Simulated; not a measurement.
**AsF (triplet): PBE, BLYP, r2SCAN, B97M-V, PBE0, B3LYP over vertical spin and charge gaps, def2-QZVPP**

Aim: run AsF (triplet) with these functionals over vertical spin and charge gaps, and hold them against the top wave-function level at the same points.

The runs use an electronic-structure code, Gaussian basis; def2-QZVPP, all electrons in the functionals.

Plan: PBE, BLYP, r2SCAN, B97M-V, PBE0, B3LYP, at charge 0, triplet; charge 0, singlet; charge 0, quintet; charge 1, doublet; charge 1, quartet.

10 further runs of the same task are left out: 10 set aside as unsound or not needed.

## Step 1: The geometry

The geometry is a PBE0/def2-TZVP stationary point (not a proven minimum). No spin-orbit coupling is included. The filled d shell of As may be among the frozen orbitals whatever the setting's name suggests; the logs give the count.

2 atoms, charge 0, spin multiplicity 3.

Atoms are counted from 1 here; the program's logs count them from 0.

Bond lengths: F1–As2 1.741 Å.

Geometry (Å):

```xyz
2
AsF
F     0.0000    0.0000    0.0000
As    0.0000    0.0000    1.7412
```

No dispersion term is added; B97M-V holds VV10 nonlocal correlation. B3LYP takes the VWN-RPA correlation.

The geometry shown and the zero of energy belong to the point charge 0, triplet. The yardstick, RCCSD(T), and other wave-function levels (R restricted, U unrestricted, valence and pair active spaces) come from earlier runs.

## Step 2: PBE, charge 0, triplet

Contents of in.yaml:

```yaml
crystal:
  periodic: [false, false, false]
  atoms:
    - {symbol: F, position_ang: [0.000000, 0.000000, 0.000000]}
    - {symbol: As, position_ang: [0.000000, 0.000000, 1.741200]}
basis:
  gaussian: {orbitals: "def2-QZVPP.json"}
magnetization: {spin_polarized: true, initial_magnetization: 2}
hamiltonian: {xc: {name: PBE}}
output: {orbitals: {seedname: orbitals}}
```

Run with:

```
$ dft run in.yaml --threads 1 --pin off --events-out ev --progress --plain --max-ram 2393MiB
```

Standard output, shortened:

```text
Functional definition: PBE
  name "PBE"
  cite "Perdew, Burke & Ernzerhof, Phys. Rev. Lett. 77, 3865 (1996) doi:10.1103/PhysRevLett.77.3865"
  parent pbe
[...]
674 factors; their error is unknown
[...]
mean field -63548.57994165 eV, -2335.3672380810 hartree, gradient 3.2e-5 eV, S^2 2.002852; 0 other end points of the search recorded, 0 dependent functions left out
reference -63548.57997228 eV, -2335.3672392069 hartree; 22, 20 occupied and 124, 126 virtual orbitals, 674 factors
Total energy: -63548.57997228 eV, -2335.3672392069 hartree
```

Wall time 2.6 s (1 thread of Arm Neoverse V1, shared host).

From the report: ⟨S²⟩ of the determinant 2.003 (pure triplet: 2.00).

## Step 3: PBE, charge 0, singlet

Changes to in.yaml since step 2:

```diff
@@ -7,3 +7,3 @@
   gaussian: {orbitals: "def2-QZVPP.json"}
-magnetization: {spin_polarized: true, initial_magnetization: 2}
+magnetization: {spin_polarized: true, initial_magnetization: 0}
 hamiltonian: {xc: {name: PBE}}
```

Launched as before.

Standard output, shortened:

```text
Functional definition: PBE
  name "PBE"
  cite "Perdew, Burke & Ernzerhof, Phys. Rev. Lett. 77, 3865 (1996) doi:10.1103/PhysRevLett.77.3865"
  parent pbe
[...]
674 factors; their error is unknown
[...]
mean field -63548.26837811 eV, -2335.3557883321 hartree, gradient 1.7e-5 eV, S^2 1.005983; 7 other end points of the search recorded, 0 dependent functions left out
reference -63548.26840651 eV, -2335.3557893759 hartree; 21, 21 occupied and 125, 125 virtual orbitals, 674 factors
Total energy: -63548.26840651 eV, -2335.3557893759 hartree
```

Run time: 14 s. Hardware: 1 thread of Arm Neoverse V1, shared host.

From the report: ⟨S²⟩ of the determinant 1.006 (pure singlet: 0.00). The determinant is far from a pure spin state, so its energy mixes those of several spin states (harmless only where they are near-degenerate, as at dissociation).

From charge 0, triplet: +7.2 kcal/mol.

## Step 4: PBE, charge 0, quintet

Changes to in.yaml since step 3:

```diff
@@ -7,3 +7,3 @@
   gaussian: {orbitals: "def2-QZVPP.json"}
-magnetization: {spin_polarized: true, initial_magnetization: 0}
+magnetization: {spin_polarized: true, initial_magnetization: 4}
 hamiltonian: {xc: {name: PBE}}
```

Launched as before.

Standard output, shortened:

```text
Functional definition: PBE
  name "PBE"
  cite "Perdew, Burke & Ernzerhof, Phys. Rev. Lett. 77, 3865 (1996) doi:10.1103/PhysRevLett.77.3865"
  parent pbe
[...]
674 factors; their error is unknown
[...]
mean field -63541.36476610 eV, -2335.1020852703 hartree, gradient 1.5e-5 eV, S^2 6.002165; 4 other end points of the search recorded, 0 dependent functions left out
reference -63541.36479977 eV, -2335.1020865076 hartree; 23, 19 occupied and 123, 127 virtual orbitals, 674 factors
Total energy: -63541.36479977 eV, -2335.1020865076 hartree
```

It took 6 s on 1 thread of Arm Neoverse V1, shared host.

From the report: ⟨S²⟩ of the determinant 6.002 (pure quintet: 6.00).

From charge 0, triplet: +166.4 kcal/mol.

## Step 5: PBE, charge 1, doublet

Changes to in.yaml since step 4:

```diff
@@ -7,3 +7,4 @@
   gaussian: {orbitals: "def2-QZVPP.json"}
-magnetization: {spin_polarized: true, initial_magnetization: 4}
+total_charge: 1
+magnetization: {spin_polarized: true, initial_magnetization: 1}
 hamiltonian: {xc: {name: PBE}}
```

Launched as before.

Standard output, shortened:

```text
Functional definition: PBE
  name "PBE"
  cite "Perdew, Burke & Ernzerhof, Phys. Rev. Lett. 77, 3865 (1996) doi:10.1103/PhysRevLett.77.3865"
  parent pbe
[...]
674 factors; their error is unknown
[...]
mean field -63539.17126079 eV, -2335.0214754370 hartree, gradient 6.4e-6 eV, S^2 0.752696; 1 other end points of the search recorded, 0 dependent functions left out
reference -63539.17129344 eV, -2335.0214766367 hartree; 21, 20 occupied and 125, 126 virtual orbitals, 674 factors
Total energy: -63539.17129344 eV, -2335.0214766367 hartree
```

Wall time 4.3 s (1 thread of Arm Neoverse V1, shared host).

From the report: ⟨S²⟩ of the determinant 0.753 (pure doublet: 0.75).

From charge 0, triplet: +217.0 kcal/mol.

## Step 6: PBE, charge 1, quartet

Changes to in.yaml since step 5:

```diff
@@ -8,3 +8,3 @@
 total_charge: 1
-magnetization: {spin_polarized: true, initial_magnetization: 1}
+magnetization: {spin_polarized: true, initial_magnetization: 3}
 hamiltonian: {xc: {name: PBE}}
```

The command is unchanged.

Standard output, shortened:

```text
Functional definition: PBE
  name "PBE"
  cite "Perdew, Burke & Ernzerhof, Phys. Rev. Lett. 77, 3865 (1996) doi:10.1103/PhysRevLett.77.3865"
  parent pbe
[...]
674 factors; their error is unknown
[...]
mean field -63534.50153338 eV, -2334.8498661197 hartree, gradient 1.7e-5 eV, S^2 3.752608; 4 other end points of the search recorded, 0 dependent functions left out
reference -63534.50156873 eV, -2334.8498674189 hartree; 22, 19 occupied and 124, 127 virtual orbitals, 674 factors
Total energy: -63534.50156873 eV, -2334.8498674189 hartree
```

Run time: 7.5 s. Hardware: 1 thread of Arm Neoverse V1, shared host.

From the report: ⟨S²⟩ of the determinant 3.753 (pure quartet: 3.75).

From charge 0, triplet: +324.7 kcal/mol.

## Step 7: BLYP, charge 0, triplet

Contents of in.yaml:

```yaml
crystal:
  periodic: [false, false, false]
  atoms:
    - {symbol: F, position_ang: [0.000000, 0.000000, 0.000000]}
    - {symbol: As, position_ang: [0.000000, 0.000000, 1.741200]}
basis:
  gaussian: {orbitals: "def2-QZVPP.json"}
magnetization: {spin_polarized: true, initial_magnetization: 2}
hamiltonian: {xc: {name: BLYP}}
```

Launched as before.

Standard output, shortened:

```text
Functional definition: BLYP
  name "BLYP"
  cite "Becke, Phys. Rev. A 38, 3098 (1988) doi:10.1103/PhysRevA.38.3098"
  cite "Lee, Yang & Parr, Phys. Rev. B 37, 785 (1988) doi:10.1103/PhysRevB.37.785"
[...]
674 factors; their error is unknown
[...]
mean field -63561.60301101 eV, -2335.8458270526 hartree, gradient 3.7e-5 eV, S^2 2.002081; 0 other end points of the search recorded, 0 dependent functions left out
reference -63561.60323418 eV, -2335.8458352541 hartree; 22, 20 occupied and 124, 126 virtual orbitals, 674 factors
Total energy: -63561.60323418 eV, -2335.8458352541 hartree
```

Run time: 2.5 s. Hardware: 1 thread of Arm Neoverse V1, shared host.

From the report: ⟨S²⟩ of the determinant 2.002 (pure triplet: 2.00).

## Step 8: BLYP, charge 0, singlet

Changes to in.yaml since step 7:

```diff
@@ -7,3 +7,3 @@
   gaussian: {orbitals: "def2-QZVPP.json"}
-magnetization: {spin_polarized: true, initial_magnetization: 2}
+magnetization: {spin_polarized: true, initial_magnetization: 0}
 hamiltonian: {xc: {name: BLYP}}
```

Launched as before.

Standard output, shortened:

```text
Functional definition: BLYP
  name "BLYP"
  cite "Becke, Phys. Rev. A 38, 3098 (1988) doi:10.1103/PhysRevA.38.3098"
  cite "Lee, Yang & Parr, Phys. Rev. B 37, 785 (1988) doi:10.1103/PhysRevB.37.785"
[...]
674 factors; their error is unknown
[...]
mean field -63561.36280375 eV, -2335.8369995986 hartree, gradient 7.1e-6 eV, S^2 1.004294; 6 other end points of the search recorded, 0 dependent functions left out
reference -63561.36302666 eV, -2335.8370077905 hartree; 21, 21 occupied and 125, 125 virtual orbitals, 674 factors
Total energy: -63561.36302666 eV, -2335.8370077905 hartree
```

Wall time 13 s (1 thread of Arm Neoverse V1, shared host).

From the report: ⟨S²⟩ of the determinant 1.004 (pure singlet: 0.00). The determinant is far from a pure spin state, so its energy mixes those of several spin states (harmless only where they are near-degenerate, as at dissociation).

From charge 0, triplet: +5.5 kcal/mol.

## Step 9: BLYP, charge 0, quintet

Changes to in.yaml since step 8:

```diff
@@ -7,3 +7,3 @@
   gaussian: {orbitals: "def2-QZVPP.json"}
-magnetization: {spin_polarized: true, initial_magnetization: 0}
+magnetization: {spin_polarized: true, initial_magnetization: 4}
 hamiltonian: {xc: {name: BLYP}}
```

Launched as before.

Standard output, shortened:

```text
Functional definition: BLYP
  name "BLYP"
  cite "Becke, Phys. Rev. A 38, 3098 (1988) doi:10.1103/PhysRevA.38.3098"
  cite "Lee, Yang & Parr, Phys. Rev. B 37, 785 (1988) doi:10.1103/PhysRevB.37.785"
[...]
674 factors; their error is unknown
[...]
mean field -63554.07188263 eV, -2335.5690631897 hartree, gradient 8.4e-6 eV, S^2 6.002148; 4 other end points of the search recorded, 0 dependent functions left out
reference -63554.07211731 eV, -2335.5690718139 hartree; 23, 19 occupied and 123, 127 virtual orbitals, 674 factors
Total energy: -63554.07211731 eV, -2335.5690718139 hartree
```

It took 6 s on 1 thread of Arm Neoverse V1, shared host.

From the report: ⟨S²⟩ of the determinant 6.002 (pure quintet: 6.00).

From charge 0, triplet: +173.7 kcal/mol.

## Step 10: BLYP, charge 1, doublet

Changes to in.yaml since step 9:

```diff
@@ -7,3 +7,4 @@
   gaussian: {orbitals: "def2-QZVPP.json"}
-magnetization: {spin_polarized: true, initial_magnetization: 4}
+total_charge: 1
+magnetization: {spin_polarized: true, initial_magnetization: 1}
 hamiltonian: {xc: {name: BLYP}}
```

Same command.

Standard output, shortened:

```text
Functional definition: BLYP
  name "BLYP"
  cite "Becke, Phys. Rev. A 38, 3098 (1988) doi:10.1103/PhysRevA.38.3098"
  cite "Lee, Yang & Parr, Phys. Rev. B 37, 785 (1988) doi:10.1103/PhysRevB.37.785"
[...]
674 factors; their error is unknown
[...]
mean field -63552.38398367 eV, -2335.5070340469 hartree, gradient 2.7e-5 eV, S^2 0.751858; 1 other end points of the search recorded, 0 dependent functions left out
reference -63552.38421970 eV, -2335.5070427209 hartree; 21, 20 occupied and 125, 126 virtual orbitals, 674 factors
Total energy: -63552.38421970 eV, -2335.5070427209 hartree
```

It took 4 s on 1 thread of Arm Neoverse V1, shared host.

From the report: ⟨S²⟩ of the determinant 0.752 (pure doublet: 0.75).

From charge 0, triplet: +212.6 kcal/mol.

## Step 11: BLYP, charge 1, quartet

Changes to in.yaml since step 10:

```diff
@@ -8,3 +8,3 @@
 total_charge: 1
-magnetization: {spin_polarized: true, initial_magnetization: 1}
+magnetization: {spin_polarized: true, initial_magnetization: 3}
 hamiltonian: {xc: {name: BLYP}}
```

The command is unchanged.

Standard output, shortened:

```text
Functional definition: BLYP
  name "BLYP"
  cite "Becke, Phys. Rev. A 38, 3098 (1988) doi:10.1103/PhysRevA.38.3098"
  cite "Lee, Yang & Parr, Phys. Rev. B 37, 785 (1988) doi:10.1103/PhysRevB.37.785"
[...]
674 factors; their error is unknown
[...]
mean field -63547.48188731 eV, -2335.3268853285 hartree, gradient 8.7e-6 eV, S^2 3.752562; 4 other end points of the search recorded, 0 dependent functions left out
reference -63547.48212174 eV, -2335.3268939433 hartree; 22, 19 occupied and 124, 127 virtual orbitals, 674 factors
Total energy: -63547.48212174 eV, -2335.3268939433 hartree
```

It took 7.5 s on 1 thread of Arm Neoverse V1, shared host.

From the report: ⟨S²⟩ of the determinant 3.753 (pure quartet: 3.75).

From charge 0, triplet: +325.6 kcal/mol.

## Step 12: r2SCAN, charge 0, triplet

Contents of in.yaml:

```yaml
crystal:
  periodic: [false, false, false]
  atoms:
    - {symbol: F, position_ang: [0.000000, 0.000000, 0.000000]}
    - {symbol: As, position_ang: [0.000000, 0.000000, 1.741200]}
basis:
  gaussian: {orbitals: "def2-QZVPP.json"}
magnetization: {spin_polarized: true, initial_magnetization: 2}
hamiltonian: {xc: {name: r2SCAN}}
```

Launched as before.

Standard output, shortened:

```text
Functional definition: r2SCAN
  name "r2SCAN"
  cite "Furness, Kaplan, Ning, Perdew & Sun, J. Phys. Chem. Lett. 11, 8208 (2020) doi:10.1021/acs.jpclett.0c02405"
  cite "Furness, Kaplan, Ning, Perdew & Sun, J. Phys. Chem. Lett. 11, 9248 (2020) doi:10.1021/acs.jpclett.0c03077"
  parent r2scan
[...]
674 factors; their error is unknown
[...]
mean field -63558.75020717 eV, -2335.7409884453 hartree, gradient 6.4e-5 eV, S^2 2.007787; 0 other end points of the search recorded, 0 dependent functions left out
reference -63558.75021871 eV, -2335.7409888693 hartree; 22, 20 occupied and 124, 126 virtual orbitals, 674 factors
Total energy: -63558.75021871 eV, -2335.7409888693 hartree
```

Wall time 5.5 s (1 thread of Arm Neoverse V1, shared host).

From the report: ⟨S²⟩ of the determinant 2.008 (pure triplet: 2.00).

## Step 13: r2SCAN, charge 0, singlet

Changes to in.yaml since step 12:

```diff
@@ -7,3 +7,3 @@
   gaussian: {orbitals: "def2-QZVPP.json"}
-magnetization: {spin_polarized: true, initial_magnetization: 2}
+magnetization: {spin_polarized: true, initial_magnetization: 0}
 hamiltonian: {xc: {name: r2SCAN}}
```

The command is unchanged.

Standard output, shortened:

```text
Functional definition: r2SCAN
  name "r2SCAN"
  cite "Furness, Kaplan, Ning, Perdew & Sun, J. Phys. Chem. Lett. 11, 8208 (2020) doi:10.1021/acs.jpclett.0c02405"
  cite "Furness, Kaplan, Ning, Perdew & Sun, J. Phys. Chem. Lett. 11, 9248 (2020) doi:10.1021/acs.jpclett.0c03077"
  parent r2scan
[...]
674 factors; their error is unknown
[...]
mean field -63558.43982977 eV, -2335.7295822861 hartree, gradient 7.8e-6 eV, S^2 1.013492; 4 other end points of the search recorded, 0 dependent functions left out
reference -63558.43984124 eV, -2335.7295827077 hartree; 21, 21 occupied and 125, 125 virtual orbitals, 674 factors
Total energy: -63558.43984124 eV, -2335.7295827077 hartree
```

It took 25 s on 1 thread of Arm Neoverse V1, shared host; peak memory 0.27 GiB.

From the report: ⟨S²⟩ of the determinant 1.013 (pure singlet: 0.00). The determinant is far from a pure spin state, so its energy mixes those of several spin states (harmless only where they are near-degenerate, as at dissociation).

From charge 0, triplet: +7.2 kcal/mol.

## Step 14: r2SCAN, charge 0, quintet

Changes to in.yaml since step 13:

```diff
@@ -7,3 +7,3 @@
   gaussian: {orbitals: "def2-QZVPP.json"}
-magnetization: {spin_polarized: true, initial_magnetization: 0}
+magnetization: {spin_polarized: true, initial_magnetization: 4}
 hamiltonian: {xc: {name: r2SCAN}}
```

Same command.

Standard output, shortened:

```text
Functional definition: r2SCAN
  name "r2SCAN"
  cite "Furness, Kaplan, Ning, Perdew & Sun, J. Phys. Chem. Lett. 11, 8208 (2020) doi:10.1021/acs.jpclett.0c02405"
  cite "Furness, Kaplan, Ning, Perdew & Sun, J. Phys. Chem. Lett. 11, 9248 (2020) doi:10.1021/acs.jpclett.0c03077"
  parent r2scan
[...]
674 factors; their error is unknown
[...]
mean field -63551.69471194 eV, -2335.4817037779 hartree, gradient 2.0e-5 eV, S^2 6.004880; 1 other end points of the search recorded, 0 dependent functions left out
reference -63551.69472430 eV, -2335.4817042322 hartree; 23, 19 occupied and 123, 127 virtual orbitals, 674 factors
Total energy: -63551.69472430 eV, -2335.4817042322 hartree
```

It took 6.5 s on 1 thread of Arm Neoverse V1, shared host.

From the report: ⟨S²⟩ of the determinant 6.005 (pure quintet: 6.00).

From charge 0, triplet: +162.7 kcal/mol.

## Step 15: r2SCAN, charge 1, doublet

Changes to in.yaml since step 14:

```diff
@@ -7,3 +7,4 @@
   gaussian: {orbitals: "def2-QZVPP.json"}
-magnetization: {spin_polarized: true, initial_magnetization: 4}
+total_charge: 1
+magnetization: {spin_polarized: true, initial_magnetization: 1}
 hamiltonian: {xc: {name: r2SCAN}}
```

The command is unchanged.

Standard output, shortened:

```text
Functional definition: r2SCAN
  name "r2SCAN"
  cite "Furness, Kaplan, Ning, Perdew & Sun, J. Phys. Chem. Lett. 11, 8208 (2020) doi:10.1021/acs.jpclett.0c02405"
  cite "Furness, Kaplan, Ning, Perdew & Sun, J. Phys. Chem. Lett. 11, 9248 (2020) doi:10.1021/acs.jpclett.0c03077"
  parent r2scan
[...]
674 factors; their error is unknown
[...]
mean field -63549.07916716 eV, -2335.3855842801 hartree, gradient 7.8e-5 eV, S^2 0.755561; 1 other end points of the search recorded, 0 dependent functions left out
reference -63549.07917841 eV, -2335.3855846936 hartree; 21, 20 occupied and 125, 126 virtual orbitals, 674 factors
Total energy: -63549.07917841 eV, -2335.3855846936 hartree
```

Run time: 8.5 s. Hardware: 1 thread of Arm Neoverse V1, shared host.

From the report: ⟨S²⟩ of the determinant 0.756 (pure doublet: 0.75).

From charge 0, triplet: +223.0 kcal/mol.

## Step 16: r2SCAN, charge 1, quartet

Changes to in.yaml since step 15:

```diff
@@ -8,3 +8,3 @@
 total_charge: 1
-magnetization: {spin_polarized: true, initial_magnetization: 1}
+magnetization: {spin_polarized: true, initial_magnetization: 3}
 hamiltonian: {xc: {name: r2SCAN}}
```

Launched as before.

Standard output, shortened:

```text
Functional definition: r2SCAN
  name "r2SCAN"
  cite "Furness, Kaplan, Ning, Perdew & Sun, J. Phys. Chem. Lett. 11, 8208 (2020) doi:10.1021/acs.jpclett.0c02405"
  cite "Furness, Kaplan, Ning, Perdew & Sun, J. Phys. Chem. Lett. 11, 9248 (2020) doi:10.1021/acs.jpclett.0c03077"
  parent r2scan
[...]
674 factors; their error is unknown
[...]
mean field -63544.72875843 eV, -2335.2257097080 hartree, gradient 1.2e-5 eV, S^2 3.756588; 4 other end points of the search recorded, 0 dependent functions left out
reference -63544.72877110 eV, -2335.2257101736 hartree; 22, 19 occupied and 124, 127 virtual orbitals, 674 factors
Total energy: -63544.72877110 eV, -2335.2257101736 hartree
```

It took 15 s on 1 thread of Arm Neoverse V1, shared host; peak memory 0.26 GiB.

From the report: ⟨S²⟩ of the determinant 3.757 (pure quartet: 3.75).

From charge 0, triplet: +323.3 kcal/mol.

## Step 17: B97M-V, charge 0, triplet

Contents of in.yaml:

```yaml
crystal:
  periodic: [false, false, false]
  atoms:
    - {symbol: F, position_ang: [0.000000, 0.000000, 0.000000]}
    - {symbol: As, position_ang: [0.000000, 0.000000, 1.741200]}
basis:
  gaussian: {orbitals: "def2-QZVPP.json"}
magnetization: {spin_polarized: true, initial_magnetization: 2}
hamiltonian: {xc: {name: B97M-V}}
```

Launched as before.

Standard output, shortened:

```text
Functional definition: B97M-V
  name "B97M-V"
  cite "Mardirossian & Head-Gordon, J. Chem. Phys. 142, 074111 (2015) doi:10.1063/1.4907719"
  cite "Becke, J. Chem. Phys. 107, 8554 (1997) doi:10.1063/1.475007"
  cite "Vydrov & Van Voorhis, J. Chem. Phys. 133, 244103 (2010) doi:10.1063/1.3521275"
  # Of w^i u^j: cxij and so on, Table III.
[...]
  gx(w, u) = cx00 + cx01*u + cx02*u^2 + (cx10 + cx11*u)*w
[...]
  gos(w, u) = cos00 + cos01*u + cos03*u^3 + cos10*w + cos32*w^3*u^2
[...]
      + integral(e_c_pw_mod_opposite_spin*gos(b97_w_opposite, b97_u_opposite)) + vv10(b, c)
674 factors; their error is unknown
[...]
mean field -63547.72473914 eV, -2335.3358099684 hartree, gradient 5.0e-5 eV, S^2 2.004896; 0 other end points of the search recorded, 0 dependent functions left out
reference -63547.72478460 eV, -2335.3358116391 hartree; 22, 20 occupied and 124, 126 virtual orbitals, 674 factors
Total energy: -63547.72478460 eV, -2335.3358116391 hartree
```

Wall time 8.5 s (1 thread of Arm Neoverse V1, shared host).

From the report: ⟨S²⟩ of the determinant 2.005 (pure triplet: 2.00).

## Step 18: B97M-V, charge 0, singlet

Changes to in.yaml since step 17:

```diff
@@ -7,3 +7,3 @@
   gaussian: {orbitals: "def2-QZVPP.json"}
-magnetization: {spin_polarized: true, initial_magnetization: 2}
+magnetization: {spin_polarized: true, initial_magnetization: 0}
 hamiltonian: {xc: {name: B97M-V}}
```

Same command.

Standard output, shortened:

```text
Functional definition: B97M-V
  name "B97M-V"
  cite "Mardirossian & Head-Gordon, J. Chem. Phys. 142, 074111 (2015) doi:10.1063/1.4907719"
  cite "Becke, J. Chem. Phys. 107, 8554 (1997) doi:10.1063/1.475007"
  cite "Vydrov & Van Voorhis, J. Chem. Phys. 133, 244103 (2010) doi:10.1063/1.3521275"
  # Of w^i u^j: cxij and so on, Table III.
[...]
  gx(w, u) = cx00 + cx01*u + cx02*u^2 + (cx10 + cx11*u)*w
[...]
  gos(w, u) = cos00 + cos01*u + cos03*u^3 + cos10*w + cos32*w^3*u^2
[...]
      + integral(e_c_pw_mod_opposite_spin*gos(b97_w_opposite, b97_u_opposite)) + vv10(b, c)
674 factors; their error is unknown
[...]
mean field -63547.40265311 eV, -2335.3239735251 hartree, gradient 1.3e-5 eV, S^2 1.008420; 6 other end points of the search recorded, 0 dependent functions left out
reference -63547.40269547 eV, -2335.3239750818 hartree; 21, 21 occupied and 125, 125 virtual orbitals, 674 factors
Total energy: -63547.40269547 eV, -2335.3239750818 hartree
```

Wall time 44 s (1 thread of Arm Neoverse V1, shared host); peak memory 0.33 GiB.

From the report: ⟨S²⟩ of the determinant 1.008 (pure singlet: 0.00). The determinant is far from a pure spin state, so its energy mixes those of several spin states (harmless only where they are near-degenerate, as at dissociation).

From charge 0, triplet: +7.4 kcal/mol.

[end of part 1 of 2]
